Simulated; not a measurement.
**AlN: stress in a strained cell**

AlN is deformed so: z strained by -4 % at fixed volume. What stress and forces result, by LAPW, PAW and all-electron datasets made for the crystal?

Method: DFT PBE, scalar-relativistic.

## 1. The structure to begin with

The structure is cubic, space group Fm-3m (No. 225). The conventional cell has a = 3.956 Å, b = 3.956 Å, c = 3.956 Å, α = 90.00°, β = 90.00°, γ = 90.00°. Around Al (site symmetry m-3m) lie 6 N at 1.98 Å. N (site symmetry m-3m) is surrounded by 6 Al at 1.98 Å.

Coordinates:

```cif
data_structure
_symmetry_space_group_name_H-M 'P 1'
_symmetry_Int_Tables_number 1
_cell_length_a 2.7973
_cell_length_b 2.7973
_cell_length_c 2.7973
_cell_angle_alpha 60.000
_cell_angle_beta 60.000
_cell_angle_gamma 60.000
_cell_volume 15.48
loop_
_atom_site_label
_atom_site_type_symbol
_atom_site_fract_x
_atom_site_fract_y
_atom_site_fract_z
_atom_site_occupancy
Al1 Al 0.00000 0.00000 0.00000 1
N1 N 0.50000 0.50000 0.50000 1
```

Atoms are numbered in the order of the input: Al1, N2.

## 2. After the deformation

Space group Fm-3m before, I4/mmm after.

## 3. Full-potential LAPW

Contents of input.yaml:

```yaml
crystal:
  lattice:
    - [0.0, 2.0187877964, 1.89888]
    - [2.0187877964, 0.0, 1.89888]
    - [2.0187877964, 2.0187877964, 0.0]
  atoms:
    - { symbol: Al, position: [0.0, 0.0, 0.0] }
    - { symbol: "N", position: [0.5, 0.5, 0.5] }
kpoints:
  mp_grid: { grid: [10, 10, 10] }
scf:
  occupations: { method: fermi_dirac, width: 0.02 }
hamiltonian:
  xc: pbe
  pseudopotentials: { kind: all_electron, lapw: { basis_error: 0.001 } }
output:
  forces: true
  stress: true
  eigenvalues: true
```

Launch:

```sh
$ dft run input.yaml --threads 1 --pin off --max-ram 2048MiB --backend cpu --events-out ev --progress --plain --runs-dir out
```

Output (excerpt; [...] marks lines left out):

```text
LAPW: plane waves up to 9.917 Å⁻¹, error target 1.0e-3 eV per atom; small_component_spin mean_spin; N in spheres of 0.912 Å, 7 of its electrons in bands, Dirac shells []; Al in spheres of 0.987 Å, 11 of its electrons in bands, Dirac shells []
[...]
Pseudopotentials: kind: all_electron
Pseudopotential: Al, LAPW, valence charge 11, Koelling and Harmon's equation, gaussian nucleus
Pseudopotential: N, LAPW, valence charge 7, Koelling and Harmon's equation, gaussian nucleus
Functional definition: PBE
[...]
Crystal: 2 atoms, lattice volume = 15.478 Å³
Basis set: ecut = 374.66835037349415 eV, 273 PW (Γ), FFT grids on a1, a2, −a2+a3, exchange–correlation at level 2
Bands: 13, of which v1, the nominal top of the filled ones, is band 9 counted from 1 (8 counted from 0)
Symmetry: 16 space group operations
Space group: I4/mmm (ITA 139), of the structure as read, at distance tolerance 2.5e-5 Å
k-points: 102 of 1000
[...]
SCF iter   1: F=—  HF=-8101.774816 eV  |F-HF|=—  |Δ(HF+E_count)|=         —  Δρ=1.55e-1  dr2=3.73e0  ethr=2.08e-2  ⟨swp⟩=2.0  Hψ=9399  notcnv=0
[...]
the basis was enlarged: its passes take 284.3 KiB over the memory plan, 1 of 1 planned eigensolver slots
[...]
SCF iter   7: F=-8099.913249 eV  HF=-8099.913249 eV  |F-HF|=2.08e-10  |Δ(HF+E_count)|=   4.42e-9  Δρ=1.73e-6  dr2=3.00e-10  ethr=3.72e-10  ⟨swp⟩=3.0  Hψ=3914  notcnv=0
[...]
SCF converged after 7 iterations
Free energy (F): -8099.913249 eV
[...]
E sigma→0 (E₀):  -8099.913249 eV
Fermi energy:    16.709815 eV
[...]
--- Forces (eV/Å), atoms counted from 1 ---
  atom   1  Al    -0.00000000     0.00000000     0.00000000
  atom   2  N      0.00000000    -0.00000000     0.00000000
[...]
--- Stress (GPa, compression-positive) ---
       18.383466       0.000000       0.000000
        0.000000      18.383466       0.000000
        0.000000       0.000000      46.615050
  P = ⅓ Tr σ = 27.7940 GPa (277.940 kbar)
--- Band table (eV; the first three rows and the last of 102) ---
  k-point 0: bands = ["-360.0193", "-87.4964", "-48.9617", "-48.9617", "-48.9216", "-3.9225", "13.9226", "14.3841", "14.3841", "20.8123", "26.3808", "26.3808", "27.2219"]
[...]
```

Run time: 3.1 s. Hardware: 1 thread of AMD EPYC 9R45 (Zen 5), shared host; peak memory 0.36 GiB.

This run gives: pressure 27.79 GPa; gap on the k mesh 4.64 eV.

## 4. PAW with frozen cores

Changes to input.yaml since step 3:

```diff
@@ -14,3 +14,3 @@
   xc: pbe
-  pseudopotentials: { kind: all_electron, lapw: { basis_error: 0.001 } }
+  pseudopotentials: { kind: paw }
 output:
@@ -19 +19,6 @@
   eigenvalues: true
+  efg: { contact_densities: true }
+  write_density: true
+  write_potential: true
+  elf: true
+  volumetric_format: npy
```

Launch:

```sh
$ dft run input.yaml --threads 1 --pin off --max-ram 2048MiB --backend cpu --events-out ev --progress --plain --runs-dir out
```

Output (excerpt; [...] marks lines left out):

```text
[...]
Pseudopotentials: kind: paw
Pseudopotential: Al, paw, valence charge 3, recommended cutoff 420 eV (normal)
Pseudopotential: N, paw, valence charge 5, recommended cutoff 420 eV (normal)
[... 1 set-up line as earlier in the session ...]
[...]
Crystal: 2 atoms, lattice volume = 15.478 Å³
Basis set: ecut = 420 eV, 315 PW (Γ), exchange–correlation on 40×40×40 points (8 copies of the dense FFT grid, shifted against one another)
Bands: 8, of which v1, the nominal top of the filled ones, is band 4 counted from 1 (3 counted from 0)
[... 2 set-up lines as earlier in the session ...]
k-points: 102 of 1000
[...]
SCF iter   1: F=—  HF=-923.760192 eV  |F-HF|=—  |Δ(HF+E_count)|=         —  Δρ=2.48e-3  dr2=6.04e-4  ethr=1.77e-3  ⟨swp⟩=4.9  Hψ=5838  notcnv=0
[...]
E sigma→0 (E₀):  -923.760184 eV
Fermi energy:    14.648928 eV
[...]
--- Forces (eV/Å), atoms counted from 1 ---
  atom   1  Al    -0.00000000     0.00000000    -0.00000000
  atom   2  N      0.00000000     0.00000000    -0.00000000
[...]
--- Stress (GPa, compression-positive) ---
       18.442115       0.000000       0.000000
        0.000000      18.442115       0.000000
        0.000000       0.000000      46.579963
  P = ⅓ Tr σ = 27.8214 GPa (278.214 kbar)
--- PAW observables at the nuclei: V_zz in 10²¹ V/m², potentials from the cell's mean, atoms counted from 1 ---
  atom   1  Al V_zz =    -2.447918   η = 0.0000   by run symmetry: allowed
            electrostatic potential = -1235.543314 V   contact ρ = 10079.060196 e/Å³
  atom   2  N  V_zz =    -0.752406   η = 0.0000   by run symmetry: allowed
            electrostatic potential = -521.659490 V   contact ρ = 1412.195974 e/Å³
--- Band table (eV; the first three rows and the last of 102) ---
  k-point 0: bands = ["-5.9633", "11.8682", "12.3282", "12.3282", "18.7363", "24.2718", "24.2718", "25.1141"]
[...]
```

Wall time 0.83 s (1 thread of AMD EPYC 9R45 (Zen 5), shared host); peak memory 0.37 GiB.

Read from it: pressure 27.82 GPa; gap on the k mesh 4.63 eV; Vzz Al1 -2.45 (η = 0.00), N2 -0.75 (η = 0.00) (10²¹ V/m²).

The fields are shown in the conventional cell of this run's space group, carried over from its grid by interpolation.

Density in a lattice plane of the grid's cell (edges 2.85 and 3.80 Å, at 0.000 of the third edge), which holds Al and N.

Ten even steps from ' ' (0.06 e/Å³) to '@' (3.69 e/Å³):
```
                                    
                                    
                                    
                                    
........                      ......
::::::....                  ....::::
++==--::....              ....::--==
%%##**==::....          ....::==**##
@@@@%%**--::..          ..::--**%%@@
@@@@%%**==::..          ..::==**%%@@
@@@@%%**--::..          ..::--**%%@@
%%##**==::....          ....::==**##
++==--::....              ....::--==
::::::....                  ....::::
........                      ......
                                    
                                    
                                    
                                    
                                    
```
Columns run along the first of these edges and rows up along the second, over one cell in 18 and 20 even steps from the bottom left corner. Atoms in the plane (fractional): Al at (0.00, 0.00), N at (0.00, 0.50).

ELF in the same plane.

Values, 12 rows by 10 columns:
```
0.01 0.01 0.04 0.12 0.15 0.15 0.15 0.12 0.04 0.01
0.30 0.26 0.18 0.13 0.11 0.10 0.11 0.13 0.18 0.26
0.83 0.76 0.53 0.24 0.10 0.07 0.10 0.24 0.53 0.76
0.84 0.83 0.75 0.51 0.21 0.10 0.21 0.51 0.75 0.83
0.45 0.64 0.79 0.69 0.35 0.15 0.35 0.69 0.79 0.64
0.00 0.35 0.77 0.74 0.42 0.18 0.42 0.74 0.77 0.35
0.45 0.64 0.79 0.69 0.35 0.15 0.35 0.69 0.79 0.64
0.84 0.83 0.75 0.51 0.21 0.10 0.21 0.51 0.75 0.83
0.83 0.76 0.53 0.24 0.10 0.07 0.10 0.24 0.53 0.76
0.30 0.26 0.18 0.13 0.11 0.10 0.11 0.13 0.18 0.26
0.01 0.01 0.04 0.12 0.15 0.15 0.15 0.12 0.04 0.01
0.03 0.02 0.03 0.14 0.18 0.17 0.18 0.14 0.03 0.02
```
Columns run along the first of these edges and rows up along the second, over one cell in 10 and 12 even steps from the bottom left corner. Atoms in the plane (fractional): Al at (0.00, 0.00), N at (0.00, 0.50).

Both are smooth fields of the valence electrons: close to the nuclei they are not physical.

Maxima of ELF outside the ion cores: 0.86 in the shell around N, 0.8 Å from N.

## 5. All-electron PAW on datasets made for the crystal

Changes to input.yaml since step 4:

```diff
@@ -14,3 +14,3 @@
   xc: pbe
-  pseudopotentials: { kind: paw }
+  pseudopotentials: { kind: all_electron, datasets: crystal }
 output:
@@ -20,5 +20 @@
   efg: { contact_densities: true }
-  write_density: true
-  write_potential: true
-  elf: true
-  volumetric_format: npy
```

Launch:

```sh
$ dft run input.yaml --threads 1 --pin off --max-ram 2048MiB --backend cpu --events-out ev --progress --plain --runs-dir out
```

Output (excerpt; [...] marks lines left out):

```text
[...]
[... 1 set-up line as earlier in the session ...]
Pseudopotential: Al, paw, valence charge 11, recommended cutoff 420 eV (normal), Koelling and Harmon's equation, gaussian nucleus
Pseudopotential: N, paw, valence charge 5, recommended cutoff 420 eV (normal), Koelling and Harmon's equation, gaussian nucleus
[... 1 set-up line as earlier in the session ...]
[...]
Crystal: 2 atoms, lattice volume = 15.478 Å³
Basis set: ecut = 420 eV, 315 PW (Γ), exchange–correlation on 40×40×40 points (8 copies of the dense FFT grid, shifted against one another)
Bands: 8, of which v1, the nominal top of the filled ones, is band 4 counted from 1 (3 counted from 0)
[... 2 set-up lines as earlier in the session ...]
k-points: 102 of 1000
[...]
--- Forces (eV/Å), atoms counted from 1 ---
  atom   1  Al    -0.00000000     0.00000000     0.00000000
  atom   2  N      0.00000000     0.00000000     0.00000000
[...]
--- Stress (GPa, compression-positive) ---
       18.383230       0.000000       0.000000
        0.000000      18.383230      -0.000000
        0.000000      -0.000000      46.619084
  P = ⅓ Tr σ = 27.7952 GPa (277.952 kbar)
  It holds what live shells' own plane waves past their cutoff add
--- PAW observables at the nuclei: V_zz in 10²¹ V/m², potentials from the cell's mean, atoms counted from 1 ---
  atom   1  Al V_zz =    -2.559796   η = 0.0000   by run symmetry: allowed
            electrostatic potential = -1235.367112 V   contact ρ = 10085.116766 e/Å³
  atom   2  N  V_zz =    -0.763957   η = 0.0000   by run symmetry: allowed
            electrostatic potential = -521.676916 V   contact ρ = 1412.444606 e/Å³
--- Band table (eV; the first three rows and the last of 102) ---
  k-point 0: bands = ["-3.9224", "13.9227", "14.3842", "14.3842", "20.8125", "26.3809"]
[...]
```

It took 2.4 s on 1 thread of AMD EPYC 9R45 (Zen 5), shared host; peak memory 0.47 GiB.

This run gives: pressure 27.80 GPa; gap on the k mesh 4.64 eV; Vzz Al1 -2.56 (η = 0.00), N2 -0.76 (η = 0.00) (10²¹ V/m²).

## 6. Side by side

Stress (GPa, compression positive):

```
          method     xx     yy     zz    yz    xz    xy
            LAPW  18.38  18.38  46.62  0.00  0.00  0.00
             PAW  18.44  18.44  46.58  0.00  0.00  0.00
crystal datasets  18.38  18.38  46.62  0.00  0.00  0.00
```

| method | pressure (GPa) | gap on the k mesh (eV) | Vzz Al1 (10²¹ V/m²) | Vzz N2 (10²¹ V/m²) | SCF cycles, by the record's count | time |
| --- | --- | --- | --- | --- | --- | --- |
| LAPW | 27.79 | 4.64 | – | – | 7 | 3.1 s |
| PAW | 27.82 | 4.63 | -2.45 | -0.75 | 6 | 0.83 s |
| crystal datasets | 27.80 | 4.64 | -2.56 | -0.76 | 7 | 2.4 s |

## 7. Summary of results

| quantity | value |
| --- | --- |
| pressure | LAPW 27.79, PAW 27.82, crystal datasets 27.80 GPa |
| largest shear or deviatoric stress (LAPW) | 18.82 GPa |

What this shows: The largest part of the stress beyond the pressure is 18.82 GPa in size, in the zz component; the atoms are carried along and not relaxed. No run of the undeformed cell stands beside it, so pressure and stress hold what the given cell had before the change, as far as its symmetry allows. PAW: stress within 0.06 GPa of LAPW. Crystal datasets: stress within 0.01 GPa of LAPW.
